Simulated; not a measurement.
# Bi4Se3: elastic constants, part 3 of 3

This session takes Bi4Se3 and sets out to find the equilibrium cell, relax to small forces and stress and compute the elastic constants.

DFT LDA, scalar-relativistic, plane waves, PAW.

## Step 5: Strained cells: the elastic tensor

input.yaml

```yaml
crystal:
  lattice:
    - [2.1168925442, 1.2221884803, 12.9774984936]
    - [-2.1168925442, 1.2221884803, 12.9774984936]
    - [0.0, -2.4443769605, 12.9774984936]
  atoms:
    - { symbol: Bi, position: [0.1442295214, 0.1442295214, 0.1442295214] }
    - { symbol: Bi, position: [0.8557704786, 0.8557704786, 0.8557704786] }
    - { symbol: Bi, position: [0.2870283192, 0.2870283192, 0.2870283192] }
    - { symbol: Bi, position: [0.7129716808, 0.7129716808, 0.7129716808] }
    - { symbol: Se, position: [0.4186005327, 0.4186005327, 0.4186005327] }
    - { symbol: Se, position: [0.5813994673, 0.5813994673, 0.5813994673] }
    - { symbol: Se, position: [0.0, 0.0, 0.0] }
basis:
  ecutwfc: 420
kpoints:
  mp_grid: { grid: [12, 12, 12] }
hamiltonian:
  xc: lda
scf:
  occupations: { method: fermi_dirac, width: 0.15 }
output:
  forces: true
  stress: true
  eigenvalues: true
elastic:
  mode: relaxed_ion
  amplitude: 0.005
  stencil: two_point
```

The run is started by

```console
dft run input.yaml --threads 4 --pin off --max-ram 12288MiB --backend cpu --events-out ev --progress --plain --runs-dir out
```

Log:

```text
Warning: RAYON_NUM_THREADS=4 ignored (pool sized by the plan → 4); use --threads N
band count auto-derived: 70 (N_el = 108.0; filled up to band 54; 65 by the electrons, moments and atoms)
[... 7 set-up lines as earlier in the session ...]
Crystal: 7 atoms, lattice volume = 201.456 Å³
Basis set: ecut = 420 eV, 3901 PW (Γ)
Bands: 70, of which v1, the nominal top of the filled ones, is band 54 counted from 1 (53 counted from 0)
[... 2 set-up lines as earlier in the session ...]
k-points: 189 of 1728
[... 10 set-up lines as earlier in the session ...]
SCF iter   1: F=—  HF=-64495.103086 eV  |F-HF|=—  |Δ(HF+E_count)|=         —  Δρ=4.07e-3  dr2=3.23e-2  ethr=1.77e-3  ⟨swp⟩=9.2  Hψ=61126  notcnv=0  defer=187
preconditioner: auto → Kerker (q_TF=auto, 2.459 Å⁻¹)  [metal: Δε(μ)=0.053 eV  Ē_g=10.483 eV  σ=0.150 eV  W_gap=0.09  n_scr=52 (ndim 8)  ℏωp=16.1 eV  f_vac=0.010  D(μ)=1.08/eV (n_scr^D=4)]
SCF iter   2: F=—  HF=-64495.096412 eV  |F-HF|=—  |Δ(HF+E_count)|=   6.67e-3  Δρ=2.35e-3  dr2=9.31e-3  ethr=2.99e-5  ⟨swp⟩=1.0  Hψ=15312  notcnv=0  defer=192
SCF iter   3: F=—  HF=-64495.094109 eV  |F-HF|=—  |Δ(HF+E_count)|=   2.30e-3  Δρ=4.60e-4  dr2=9.03e-4  ethr=8.62e-6  ⟨swp⟩=2.0  Hψ=21161  notcnv=0  defer=192
SCF iter   4: F=—  HF=-64495.093849 eV  |F-HF|=—  |Δ(HF+E_count)|=   2.61e-4  Δρ=2.15e-4  dr2=2.06e-4  ethr=8.36e-7  ⟨swp⟩=2.0  Hψ=21358  notcnv=0  defer=192
SCF iter   5: F=—  HF=-64495.093807 eV  |F-HF|=—  |Δ(HF+E_count)|=   4.13e-5  Δρ=7.20e-5  dr2=4.04e-5  ethr=1.91e-7  ⟨swp⟩=2.0  Hψ=23007  notcnv=0  defer=192
SCF iter   6: F=—  HF=-64495.093803 eV  |F-HF|=—  |Δ(HF+E_count)|=   4.71e-6  Δρ=3.35e-5  dr2=1.73e-5  ethr=3.74e-8  ⟨swp⟩=2.0  Hψ=19329  notcnv=0  defer=192
SCF iter   7: F=—  HF=-64495.093803 eV  |F-HF|=—  |Δ(HF+E_count)|=   3.62e-7  Δρ=1.54e-5  dr2=4.32e-6  ethr=1.61e-8  ⟨swp⟩=2.0  Hψ=13756  notcnv=0  defer=192
SCF iter   8: F=—  HF=-64495.093554 eV  |F-HF|=—  |Δ(HF+E_count)|=   2.49e-4  Δρ=6.33e-6  dr2=8.98e-7  ethr=4.00e-9  ⟨swp⟩=2.0  Hψ=17576  notcnv=0  defer=192
SCF iter   9: F=—  HF=-64495.093554 eV  |F-HF|=—  |Δ(HF+E_count)|=   8.31e-8  Δρ=3.81e-6  dr2=1.01e-7  ethr=8.32e-10  ⟨swp⟩=1.4  Hψ=12902  notcnv=0  defer=192
SCF iter  10: F=—  HF=-64495.093554 eV  |F-HF|=—  |Δ(HF+E_count)|=   1.04e-8  Δρ=1.04e-6  dr2=1.03e-8  ethr=9.33e-11  ⟨swp⟩=1.9  Hψ=14165  notcnv=0  defer=192
SCF iter  11: F=—  HF=-64495.093554 eV  |F-HF|=—  |Δ(HF+E_count)|=   1.15e-9  Δρ=3.63e-7  dr2=4.77e-10  ethr=9.53e-12  ⟨swp⟩=2.1  Hψ=16755  notcnv=0  defer=192
SCF iter  12: F=—  HF=-64495.093554 eV  |F-HF|=—  |Δ(HF+E_count)|=  1.75e-10  Δρ=1.16e-7  dr2=1.25e-10  ethr=4.42e-13 (applied; sched 1.00e-12)  ⟨swp⟩=2.0  Hψ=23042  notcnv=0  defer=229
SCF iter  13: F=—  HF=-64495.093554 eV  |F-HF|=—  |Δ(HF+E_count)|=    0.00e0  Δρ=4.66e-8  dr2=2.25e-11  ethr=1.16e-13 (applied; sched 1.00e-12)  ⟨swp⟩=1.0  Hψ=12818  notcnv=0  defer=277
SCF iter  14: F=—  HF=-64495.093554 eV  |F-HF|=—  |Δ(HF+E_count)|=  2.91e-11  Δρ=1.39e-8  dr2=1.87e-12  ethr=2.08e-14 (applied; sched 1.00e-12)  ⟨swp⟩=2.0  Hψ=17886  notcnv=0  defer=419
SCF iter  15: F=—  HF=-64495.093554 eV  |F-HF|=—  |Δ(HF+E_count)|=  1.46e-11  Δρ=4.41e-9  dr2=1.19e-13  ethr=1.73e-15 (applied; sched 1.00e-12)  ⟨swp⟩=2.1  Hψ=15547  notcnv=0  defer=419
SCF iter  16: F=-64495.093554 eV  HF=-64495.093554 eV  |F-HF|=0.00e0  |Δ(HF+E_count)|=  7.28e-12  Δρ=1.66e-9  dr2=1.42e-14  ethr=1.00e-12  ⟨swp⟩=11.5  Hψ=54939  notcnv=0
SCF 1 converged in 16 iterations: F = -64495.093554 eV  dr2 = 1.42e-14
relax step   1: F+E_penalty+E_count = -64495.09355426 eV  Δ(F+E_penalty+E_count) = +0.000e0 eV  max|allowed force component| = 8.794e-4 eV/Å  Δτ_max = 0.0000 Å  (16 SCF iters, accepted)
[... 2 set-up lines as earlier in the session ...]
iter 1 solved again at ethr=9.19e-6 eV; its pass at ethr=3.10e-3 eV (dr2=9.93e-3 eV) is discarded
SCF iter   1: F=—  HF=-64495.095133 eV  |F-HF|=—  |Δ(HF+E_count)|=         —  Δρ=1.11e-3  dr2=1.07e-2  ethr=9.19e-6  ⟨swp⟩=2.3  Hψ=87272  notcnv=0
preconditioner: auto → Kerker (q_TF=auto, 2.459 Å⁻¹)  [metal: Δε(μ)=0.027 eV  Ē_g=10.487 eV  σ=0.150 eV  W_gap=0.04  n_scr=52 (ndim 8)  ℏωp=16.1 eV  f_vac=0.009  D(μ)=1.11/eV (n_scr^D=4)]
SCF iter   2: F=—  HF=-64495.094261 eV  |F-HF|=—  |Δ(HF+E_count)|=   8.72e-4  Δρ=5.11e-4  dr2=4.17e-3  ethr=9.19e-6  ⟨swp⟩=1.0  Hψ=13230  notcnv=0
SCF iter   3: F=—  HF=-64495.093898 eV  |F-HF|=—  |Δ(HF+E_count)|=   3.63e-4  Δρ=1.32e-4  dr2=7.07e-4  ethr=3.86e-6  ⟨swp⟩=1.3  Hψ=13912  notcnv=0
SCF iter   4: F=—  HF=-64495.093823 eV  |F-HF|=—  |Δ(HF+E_count)|=   7.50e-5  Δρ=1.04e-4  dr2=2.09e-4  ethr=6.54e-7  ⟨swp⟩=2.0  Hψ=15120  notcnv=0
SCF iter   5: F=—  HF=-64495.093793 eV  |F-HF|=—  |Δ(HF+E_count)|=   3.02e-5  Δρ=5.40e-5  dr2=1.84e-5  ethr=1.93e-7  ⟨swp⟩=1.4  Hψ=13430  notcnv=0
SCF iter   6: F=—  HF=-64495.093812 eV  |F-HF|=—  |Δ(HF+E_count)|=   1.91e-5  Δρ=2.52e-5  dr2=2.87e-6  ethr=1.70e-8  ⟨swp⟩=2.0  Hψ=22633  notcnv=0
SCF iter   7: F=—  HF=-64495.093554 eV  |F-HF|=—  |Δ(HF+E_count)|=   2.57e-4  Δρ=7.49e-6  dr2=1.95e-7  ethr=2.66e-9  ⟨swp⟩=2.0  Hψ=14995  notcnv=0
SCF iter   8: F=—  HF=-64495.093554 eV  |F-HF|=—  |Δ(HF+E_count)|=   1.63e-8  Δρ=3.75e-6  dr2=3.73e-8  ethr=1.80e-10  ⟨swp⟩=2.0  Hψ=23454  notcnv=0
SCF iter   9: F=—  HF=-64495.093554 eV  |F-HF|=—  |Δ(HF+E_count)|=   2.48e-8  Δρ=1.67e-6  dr2=9.30e-9  ethr=3.46e-11  ⟨swp⟩=2.0  Hψ=21537  notcnv=0
SCF iter  10: F=—  HF=-64495.093554 eV  |F-HF|=—  |Δ(HF+E_count)|=  1.89e-10  Δρ=3.72e-7  dr2=7.03e-10  ethr=8.61e-12  ⟨swp⟩=2.0  Hψ=21557  notcnv=0
SCF iter  11: F=—  HF=-64495.093554 eV  |F-HF|=—  |Δ(HF+E_count)|=  1.46e-11  Δρ=1.29e-7  dr2=7.53e-11  ethr=6.51e-13 (applied; sched 1.00e-12)  ⟨swp⟩=1.0  Hψ=13230  notcnv=0
SCF iter  12: F=—  HF=-64495.093554 eV  |F-HF|=—  |Δ(HF+E_count)|=  7.28e-12  Δρ=4.04e-8  dr2=1.34e-11  ethr=6.97e-14 (applied; sched 1.00e-12)  ⟨swp⟩=2.0  Hψ=23462  notcnv=0
SCF iter  13: F=—  HF=-64495.093554 eV  |F-HF|=—  |Δ(HF+E_count)|=    0.00e0  Δρ=1.77e-8  dr2=2.08e-12  ethr=1.24e-14 (applied; sched 1.00e-12)  ⟨swp⟩=2.0  Hψ=23410  notcnv=0
SCF iter  14: F=—  HF=-64495.093554 eV  |F-HF|=—  |Δ(HF+E_count)|=  2.18e-11  Δρ=6.03e-9  dr2=4.47e-13  ethr=1.93e-15 (applied; sched 1.00e-12)  ⟨swp⟩=2.0  Hψ=15204  notcnv=0
SCF iter  15: F=-64495.093554 eV  HF=-64495.093554 eV  |F-HF|=1.46e-11  |Δ(HF+E_count)|=  1.46e-11  Δρ=2.72e-9  dr2=6.80e-14  ethr=1.00e-12  ⟨swp⟩=4.0  Hψ=43968  notcnv=0
SCF 2 converged in 15 iterations: F = -64495.093554 eV  dr2 = 6.80e-14
relax step   2: F+E_penalty+E_count = -64495.09355440 eV  Δ(F+E_penalty+E_count) = -1.395e-7 eV  max|allowed force component| = 4.933e-4 eV/Å  Δτ_max = 0.0002 Å  (15 SCF iters, accepted)
[... 1 set-up line as earlier in the session ...]
iter 1 solved again at ethr=8.39e-12 eV; its pass at ethr=3.10e-3 eV (dr2=9.06e-9 eV) is discarded
SCF iter   1: F=—  HF=-64495.093554 eV  |F-HF|=—  |Δ(HF+E_count)|=         —  Δρ=1.57e-6  dr2=6.09e-9  ethr=8.39e-12  ⟨swp⟩=4.0  Hψ=62781  notcnv=0
preconditioner: auto → Kerker (q_TF=auto, 2.459 Å⁻¹)  [metal: Δε(μ)=0.047 eV  Ē_g=10.487 eV  σ=0.150 eV  W_gap=0.08  n_scr=52 (ndim 8)  ℏωp=16.1 eV  f_vac=0.009  D(μ)=1.08/eV (n_scr^D=4)]
SCF iter   2: F=—  HF=-64495.093554 eV  |F-HF|=—  |Δ(HF+E_count)|=   1.08e-9  Δρ=9.08e-7  dr2=2.81e-9  ethr=5.63e-12  ⟨swp⟩=1.0  Hψ=12812  notcnv=0
SCF iter   3: F=—  HF=-64495.093554 eV  |F-HF|=—  |Δ(HF+E_count)|=  6.98e-10  Δρ=2.71e-7  dr2=4.74e-10  ethr=2.60e-12  ⟨swp⟩=2.0  Hψ=14450  notcnv=0
SCF iter   4: F=—  HF=-64495.093554 eV  |F-HF|=—  |Δ(HF+E_count)|=  1.02e-10  Δρ=1.05e-7  dr2=1.05e-10  ethr=4.38e-13 (applied; sched 1.00e-12)  ⟨swp⟩=2.0  Hψ=22980  notcnv=0
SCF iter   5: F=—  HF=-64495.093554 eV  |F-HF|=—  |Δ(HF+E_count)|=  2.18e-11  Δρ=6.67e-8  dr2=2.10e-11  ethr=9.70e-14 (applied; sched 1.00e-12)  ⟨swp⟩=2.0  Hψ=23008  notcnv=0
SCF iter   6: F=—  HF=-64495.093554 eV  |F-HF|=—  |Δ(HF+E_count)|=  2.18e-11  Δρ=2.82e-8  dr2=3.82e-12  ethr=1.95e-14 (applied; sched 1.00e-12)  ⟨swp⟩=2.7  Hψ=22461  notcnv=0
SCF iter   7: F=—  HF=-64495.093554 eV  |F-HF|=—  |Δ(HF+E_count)|=    0.00e0  Δρ=6.09e-9  dr2=1.48e-13  ethr=3.54e-15 (applied; sched 1.00e-12)  ⟨swp⟩=2.0  Hψ=14784  notcnv=0  defer=1
SCF iter   8: F=-64495.093554 eV  HF=-64495.093554 eV  |F-HF|=0.00e0  |Δ(HF+E_count)|=    0.00e0  Δρ=2.72e-9  dr2=3.68e-14  ethr=1.00e-12  ⟨swp⟩=4.0  Hψ=42810  notcnv=0
SCF 3 converged in 8 iterations: F = -64495.093554 eV  dr2 = 3.68e-14
relax step   3: F+E_penalty+E_count = -64495.09355443 eV  Δ(F+E_penalty+E_count) = -2.452e-8 eV  max|allowed force component| = 1.584e-4 eV/Å  Δτ_max = 0.0000 Å  (8 SCF iters, accepted)
[... from here on, the SCF cycles and remarks between the steps are left out ...]
relax step   4: F+E_penalty+E_count = -64495.09355443 eV  Δ(F+E_penalty+E_count) = -5.093e-9 eV  max|allowed force component| = 1.207e-5 eV/Å  Δτ_max = 0.0000 Å  (8 SCF iters, accepted)
relax step   1: F+E_penalty+E_count = -64495.09189696 eV  Δ(F+E_penalty+E_count) = +0.000e0 eV  max|allowed force component| = 2.630e-2 eV/Å  Δτ_max = 0.0000 Å  (15 SCF iters, accepted)
relax step   2: F+E_penalty+E_count = -64495.09218125 eV  Δ(F+E_penalty+E_count) = -2.843e-4 eV  max|allowed force component| = 1.010e-2 eV/Å  Δτ_max = 0.0064 Å  (14 SCF iters, accepted)
relax step   3: F+E_penalty+E_count = -64495.09220861 eV  Δ(F+E_penalty+E_count) = -2.736e-5 eV  max|allowed force component| = 3.491e-3 eV/Å  Δτ_max = 0.0018 Å  (11 SCF iters, accepted)
relax step   4: F+E_penalty+E_count = -64495.09221317 eV  Δ(F+E_penalty+E_count) = -4.560e-6 eV  max|allowed force component| = 1.801e-4 eV/Å  Δτ_max = 0.0010 Å  (11 SCF iters, accepted)
relax step   5: F+E_penalty+E_count = -64495.09221319 eV  Δ(F+E_penalty+E_count) = -1.549e-8 eV  max|allowed force component| = 1.664e-4 eV/Å  Δτ_max = 0.0001 Å  (8 SCF iters, accepted)
relax step   6: F+E_penalty+E_count = -64495.09221319 eV  Δ(F+E_penalty+E_count) = -5.435e-9 eV  max|allowed force component| = 4.573e-5 eV/Å  Δτ_max = 0.0000 Å  (8 SCF iters, accepted)
relax step   1: F+E_penalty+E_count = -64495.09195263 eV  Δ(F+E_penalty+E_count) = +0.000e0 eV  max|allowed force component| = 2.514e-2 eV/Å  Δτ_max = 0.0000 Å  (15 SCF iters, accepted)
relax step   2: F+E_penalty+E_count = -64495.09225892 eV  Δ(F+E_penalty+E_count) = -3.063e-4 eV  max|allowed force component| = 3.411e-3 eV/Å  Δτ_max = 0.0078 Å  (14 SCF iters, accepted)
relax step   3: F+E_penalty+E_count = -64495.09226091 eV  Δ(F+E_penalty+E_count) = -1.992e-6 eV  max|allowed force component| = 1.620e-3 eV/Å  Δτ_max = 0.0005 Å  (11 SCF iters, accepted)
relax step   4: F+E_penalty+E_count = -64495.09226114 eV  Δ(F+E_penalty+E_count) = -2.289e-7 eV  max|allowed force component| = 8.765e-4 eV/Å  Δτ_max = 0.0002 Å  (9 SCF iters, accepted)
relax step   5: F+E_penalty+E_count = -64495.09226124 eV  Δ(F+E_penalty+E_count) = -1.019e-7 eV  max|allowed force component| = 2.632e-5 eV/Å  Δτ_max = 0.0001 Å  (10 SCF iters, accepted)
relax step   1: F+E_penalty+E_count = -64495.09226742 eV  Δ(F+E_penalty+E_count) = +0.000e0 eV  max|allowed force component| = 3.768e-2 eV/Å  Δτ_max = 0.0000 Å  (16 SCF iters, accepted)
relax step   2: F+E_penalty+E_count = -64495.09259564 eV  Δ(F+E_penalty+E_count) = -3.282e-4 eV  max|allowed force component| = 3.064e-3 eV/Å  Δτ_max = 0.0078 Å  (14 SCF iters, accepted)
relax step   3: F+E_penalty+E_count = -64495.09259679 eV  Δ(F+E_penalty+E_count) = -1.151e-6 eV  max|allowed force component| = 8.099e-5 eV/Å  Δτ_max = 0.0003 Å  (11 SCF iters, accepted)
relax step   4: F+E_penalty+E_count = -64495.09259680 eV  Δ(F+E_penalty+E_count) = -2.423e-9 eV  max|allowed force component| = 3.255e-5 eV/Å  Δτ_max = 0.0000 Å  (8 SCF iters, accepted)
relax step   1: F+E_penalty+E_count = -64495.09234660 eV  Δ(F+E_penalty+E_count) = +0.000e0 eV  max|allowed force component| = 3.744e-2 eV/Å  Δτ_max = 0.0000 Å  (16 SCF iters, accepted)
relax step   2: F+E_penalty+E_count = -64495.09269300 eV  Δ(F+E_penalty+E_count) = -3.464e-4 eV  max|allowed force component| = 1.361e-3 eV/Å  Δτ_max = 0.0076 Å  (14 SCF iters, accepted)
relax step   3: F+E_penalty+E_count = -64495.09269360 eV  Δ(F+E_penalty+E_count) = -6.012e-7 eV  max|allowed force component| = 1.489e-5 eV/Å  Δτ_max = 0.0004 Å  (11 SCF iters, accepted)
iter 1 solved again at ethr=1.00e-12 eV; its pass at ethr=3.10e-3 eV (dr2=8.11e-12 eV) is discarded
SCF iter   1: F=—  HF=-64495.092694 eV  |F-HF|=—  |Δ(HF+E_count)|=         —  Δρ=1.61e-9  dr2=1.77e-14  ethr=1.00e-12  ⟨swp⟩=3.0  Hψ=55536  notcnv=0
preconditioner: auto → Kerker (q_TF=auto, 2.457 Å⁻¹)  [metal: Δε(μ)=0.033 eV  Ē_g=10.468 eV  σ=0.150 eV  W_gap=0.05  n_scr=52 (ndim 8)  ℏωp=16.1 eV  f_vac=0.009  D(μ)=1.09/eV (n_scr^D=4)]
SCF iter   2: F=-64495.092694 eV  HF=-64495.092694 eV  |F-HF|=2.18e-11  |Δ(HF+E_count)|=  2.55e-10  Δρ=1.19e-9  dr2=9.58e-15  ethr=1.00e-12  ⟨swp⟩=5.7  Hψ=50833  notcnv=0
SCF 27 converged in 2 iterations: F = -64495.092694 eV  dr2 = 9.58e-15
Crystal: 7 atoms, lattice volume = 201.454 Å³
Basis set: ecut = 420 eV, 3905 PW (Γ)
iter 1 solved again at ethr=2.76e-5 eV; its pass at ethr=3.10e-3 eV (dr2=2.98e-2 eV) is discarded
SCF iter   1: F=—  HF=-64495.107499 eV  |F-HF|=—  |Δ(HF+E_count)|=         —  Δρ=5.14e-3  dr2=2.97e-2  ethr=2.76e-5  ⟨swp⟩=2.0  Hψ=195789  notcnv=0
preconditioner: auto → Kerker (q_TF=auto, 2.459 Å⁻¹)  [metal: Δε(μ)=0.032 eV  Ē_g=10.487 eV  σ=0.150 eV  W_gap=0.05  n_scr=52 (ndim 8)  ℏωp=16.1 eV  f_vac=0.009  D(μ)=1.09/eV (n_scr^D=4)]
SCF iter   2: F=—  HF=-64495.098150 eV  |F-HF|=—  |Δ(HF+E_count)|=   9.35e-3  Δρ=2.83e-3  dr2=1.10e-2  ethr=2.75e-5  ⟨swp⟩=1.0  Hψ=33320  notcnv=0
SCF iter   3: F=—  HF=-64495.093003 eV  |F-HF|=—  |Δ(HF+E_count)|=   5.15e-3  Δρ=3.36e-4  dr2=2.68e-4  ethr=1.02e-5  ⟨swp⟩=2.0  Hψ=42408  notcnv=0
SCF iter   4: F=—  HF=-64495.092970 eV  |F-HF|=—  |Δ(HF+E_count)|=   3.35e-5  Δρ=1.09e-4  dr2=3.83e-5  ethr=2.48e-7  ⟨swp⟩=2.0  Hψ=59062  notcnv=0
SCF iter   5: F=—  HF=-64495.092922 eV  |F-HF|=—  |Δ(HF+E_count)|=   4.75e-5  Δρ=5.54e-5  dr2=7.55e-6  ethr=3.55e-8  ⟨swp⟩=2.0  Hψ=59036  notcnv=0
SCF iter   6: F=—  HF=-64495.092679 eV  |F-HF|=—  |Δ(HF+E_count)|=   2.43e-4  Δρ=1.57e-5  dr2=5.36e-7  ethr=6.99e-9  ⟨swp⟩=2.0  Hψ=56222  notcnv=0
SCF iter   7: F=—  HF=-64495.092679 eV  |F-HF|=—  |Δ(HF+E_count)|=   1.42e-7  Δρ=3.99e-6  dr2=3.98e-8  ethr=4.96e-10  ⟨swp⟩=2.0  Hψ=59048  notcnv=0
SCF iter   8: F=—  HF=-64495.092679 eV  |F-HF|=—  |Δ(HF+E_count)|=   5.82e-9  Δρ=1.56e-6  dr2=8.35e-9  ethr=3.69e-11  ⟨swp⟩=2.0  Hψ=59067  notcnv=0
SCF iter   9: F=—  HF=-64495.092679 eV  |F-HF|=—  |Δ(HF+E_count)|=   3.29e-9  Δρ=5.73e-7  dr2=1.05e-9  ethr=7.73e-12  ⟨swp⟩=2.0  Hψ=59019  notcnv=0
SCF iter  10: F=—  HF=-64495.092679 eV  |F-HF|=—  |Δ(HF+E_count)|=  3.71e-10  Δρ=1.90e-7  dr2=1.13e-10  ethr=9.70e-13 (applied; sched 1.00e-12)  ⟨swp⟩=2.0  Hψ=58834  notcnv=0
SCF iter  11: F=—  HF=-64495.092679 eV  |F-HF|=—  |Δ(HF+E_count)|=  7.28e-12  Δρ=5.08e-8  dr2=1.04e-11  ethr=1.04e-13 (applied; sched 1.00e-12)  ⟨swp⟩=2.5  Hψ=58206  notcnv=0
SCF iter  12: F=—  HF=-64495.092679 eV  |F-HF|=—  |Δ(HF+E_count)|=  1.46e-11  Δρ=1.24e-8  dr2=7.16e-13  ethr=9.59e-15 (applied; sched 1.00e-12)  ⟨swp⟩=2.0  Hψ=41533  notcnv=0
SCF iter  13: F=-64495.092679 eV  HF=-64495.092679 eV  |F-HF|=1.46e-11  |Δ(HF+E_count)|=  2.91e-11  Δρ=3.24e-9  dr2=6.44e-14  ethr=1.00e-12  ⟨swp⟩=4.3  Hψ=100368  notcnv=0
SCF 28 converged in 13 iterations: F = -64495.092679 eV  dr2 = 6.44e-14
relax step   1: F+E_penalty+E_count = -64495.09267862 eV  Δ(F+E_penalty+E_count) = +0.000e0 eV  max|allowed force component| = 3.050e-2 eV/Å  Δτ_max = 0.0000 Å  (13 SCF iters, accepted)
iter 1 solved again at ethr=4.99e-8 eV; its pass at ethr=3.10e-3 eV (dr2=5.39e-5 eV) is discarded
SCF iter   1: F=—  HF=-64495.093195 eV  |F-HF|=—  |Δ(HF+E_count)|=         —  Δρ=2.13e-4  dr2=5.45e-5  ethr=4.99e-8  ⟨swp⟩=2.1  Hψ=120625  notcnv=0  defer=1050
preconditioner: auto → Kerker (q_TF=auto, 2.459 Å⁻¹)  [metal: Δε(μ)=0.035 eV  Ē_g=10.487 eV  σ=0.150 eV  W_gap=0.06  n_scr=52 (ndim 8)  ℏωp=16.1 eV  f_vac=0.009  D(μ)=1.08/eV (n_scr^D=4)]
SCF iter   2: F=—  HF=-64495.093184 eV  |F-HF|=—  |Δ(HF+E_count)|=   1.16e-5  Δρ=1.08e-4  dr2=1.44e-5  ethr=4.99e-8  ⟨swp⟩=2.0  Hψ=41905  notcnv=0  defer=1050
SCF iter   3: F=—  HF=-64495.093174 eV  |F-HF|=—  |Δ(HF+E_count)|=   1.01e-5  Δρ=1.32e-5  dr2=3.69e-7  ethr=1.33e-8  ⟨swp⟩=2.0  Hψ=57955  notcnv=0  defer=1050
SCF iter   4: F=—  HF=-64495.092933 eV  |F-HF|=—  |Δ(HF+E_count)|=   2.41e-4  Δρ=2.53e-6  dr2=1.93e-8  ethr=3.41e-10  ⟨swp⟩=2.0  Hψ=40868  notcnv=0  defer=1050
SCF iter   5: F=—  HF=-64495.092933 eV  |F-HF|=—  |Δ(HF+E_count)|=   1.09e-9  Δρ=8.29e-7  dr2=2.33e-9  ethr=1.79e-11  ⟨swp⟩=2.0  Hψ=58038  notcnv=0  defer=1050
SCF iter   6: F=—  HF=-64495.092933 eV  |F-HF|=—  |Δ(HF+E_count)|=  9.75e-10  Δρ=3.85e-7  dr2=4.39e-10  ethr=2.16e-12  ⟨swp⟩=2.0  Hψ=58093  notcnv=0  defer=1050
SCF iter   7: F=—  HF=-64495.092933 eV  |F-HF|=—  |Δ(HF+E_count)|=  1.82e-10  Δρ=1.46e-7  dr2=7.96e-11  ethr=4.06e-13 (applied; sched 1.00e-12)  ⟨swp⟩=2.0  Hψ=57712  notcnv=0  defer=1053
SCF iter   8: F=—  HF=-64495.092933 eV  |F-HF|=—  |Δ(HF+E_count)|=  1.46e-11  Δρ=3.63e-8  dr2=6.86e-12  ethr=7.37e-14 (applied; sched 1.00e-12)  ⟨swp⟩=2.0  Hψ=51886  notcnv=0  defer=1055
SCF iter   9: F=—  HF=-64495.092933 eV  |F-HF|=—  |Δ(HF+E_count)|=  7.28e-12  Δρ=1.38e-8  dr2=2.88e-12  ethr=6.35e-15 (applied; sched 1.00e-12)  ⟨swp⟩=2.0  Hψ=53271  notcnv=0  defer=1055
SCF iter  10: F=—  HF=-64495.092933 eV  |F-HF|=—  |Δ(HF+E_count)|=  2.18e-11  Δρ=6.91e-9  dr2=7.29e-13  ethr=2.67e-15 (applied; sched 1.00e-12)  ⟨swp⟩=2.0  Hψ=36871  notcnv=0  defer=1055
Step cancelled. What follows is not a result of the run: it is the report of the last solve that finished, which converged after 13 SCF iterations.
Free energy (F): -64495.092679 eV
Harris-Foulkes:  -64495.092679 eV  (|F-HF|=1.46e-11)
Internal energy: -64494.998534 eV  (E = F + TS)
E sigma→0 (E₀):  -64495.045607 eV
Entropy (-TS):   -0.094144 eV (-13.449 meV/atom)
Fermi energy:    10.028626 eV
--- Per-component energies (eV) ---
  E_band       = -1514.269466
  E_kinetic    = 1570.821539
  E_local      = -13471.226167  (includes V_loc(G=0)·N_el)
  E_nonlocal   = 490.597144
  E_hartree    = 5644.374684
  E_xc         = -915.998854
  E_vxc        = -877.879751  (∫ρ·V_xc dr)
  E_paw        = -46891.280574  (= ΣΔE_a)
  E_vpaw       = -515.327668  (= ΣTr[D̂ρ^β])
  E_aug_tail   = -0.003924  (compensation charges beyond the density's cutoff)
  E_ewald      = -10928.914930
  E_core_change = 6.632547  (= ΣΔE_core)
  E_smearing   = -0.094144  (= −TS)
  E_closure    = -0.000000  (closes the sum)
  Σ components = -64495.092679   (vs F -64495.092679, Δ=0.00e0)
--- Forces (eV/Å), atoms counted from 1 ---
  atom   1  Bi    -0.00000000    -0.03050002    -0.00031821
  atom   2  Bi     0.00000000     0.03050002     0.00031821
  atom   3  Bi     0.00000000     0.00864351     0.00000521
  atom   4  Bi     0.00000000    -0.00864351    -0.00000521
  atom   5  Se     0.00000000     0.02516524     0.00012219
  atom   6  Se    -0.00000000    -0.02516524    -0.00012219
  atom   7  Se     0.00000000     0.00000000     0.00000000
  max |Σ_I F_I| component: 3.47e-18 eV/Å
End of that report.
Error: SIGTERM received: cancelled by the caller after 10 completed SCF iterations
```

Wall time 74 min (4 threads of Intel Xeon at 2.50GHz (Skylake/Cascade Lake), shared host).

The run hit its time limit, so its numbers aren't used.

## Step 6: What came out

What follows sums up all 3 parts. Changes of volume or cell count from the first structure of part 1.

| quantity | value |
| --- | --- |
| relaxed cell (conventional) | a = 4.234 Å, b = 4.234 Å, c = 38.932 Å, α = 90.00°, β = 90.00°, γ = 120.00° |
| space group (0.01 Å) | R-3m (No. 166) |
| volume | 28.78 Å³/atom |
| formation energy (elements from runs with the same settings, not shown) | -0.26 eV/atom |

What this shows: The relaxed volume is 4.3 % smaller than at the start. LDA usually gives cells that are too small. 1 run did not end normally (timeout), so the aim is met only in part. The cell is at rest to the tight thresholds. Spin-orbit coupling is left out for Bi.
